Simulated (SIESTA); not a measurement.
**HfTeS under changes of volume**

One of the cells (27.761 Å³/atom); the others are scaled copies at fixed shape and fractional positions:

```
Hf Te S
1.0
     3.81538    0.00000    0.00000
    -1.90769    3.30422    0.00000
     0.00000    0.00000    6.60612
Hf Te S
1 1 1
Direct
  0.33333 0.66667 0.02986
  0.00000 0.00000 0.74743
  0.66667 0.33333 0.22271
```

The cell comes from a database or a generator and needn't be the stable form of this composition.

- Program: SIESTA 5.4.2
- Functional: LDA
- Potentials or basis: PseudoDojo 0.4 standard (LDA files)
- Basis: DZP (energy shift 0.003 Ry; two zetas on semicore shells)
- Grid cutoff: 800 Ry
- Energy shift: 0.003 Ry
- k mesh: 8 × 8 × 4
- Occupations: fermi-dirac, width 0.05 eV
- Spin: no spin polarisation

| volume (Å³/atom) | energy over the lowest point (meV/atom) | pressure (GPa) | largest force (eV/Å) |
| --- | --- | --- | --- |
| 26.095 | 0.00 | 0.9 | 0.819 |
| 26.650 | 0.20 | -0.9 | 0.530 |
| 27.206 | 6.33 | -2.5 | 0.261 |
| 27.761 | 17.75 | -4.0 | 0.175 |
| 28.316 | 33.85 | -5.3 | 0.364 |
| 28.871 | ? | ? | ? |
| 29.426 | 78.14 | -7.4 | 0.720 |

Question: What does the run at 28.871 Å³/atom give?

Answer: Energy over the lowest point 54.14 meV/atom; pressure -6.4 GPa; largest force 0.549 eV/Å.

Worked out: A Birch-Murnaghan fit of order 3 (a polynomial in V^(-2/3)) to the other rows has its minimum at 26.35 Å³/atom with B0 = V·E''(V) = 86 GPa and B' = 4.5 at fixed shape and positions, which overstates the stiffness. It gives 54.14 meV/atom at 28.871 Å³/atom, against the run's 54.14, and -dE/dV = -6.4 GPa, against -6.4.

Energies are extrapolated to zero smearing.

Caveats: short orbitals over semicore shells can move pressures by several GPa; the basis of atomic orbitals isn't converged, which shifts pressures, moduli and gaps.

Timing: 7 timed runs behind this (LDA single point; inputs of 3 atoms) took 42 to 49 s of wall time each (median 46 s), on one thread of AMD EPYC 9R45 (Zen 5). Launch command of the longest: `siesta < HfTeS.fdf > HfTeS.out 2>&1`. The hosts were shared with other jobs.
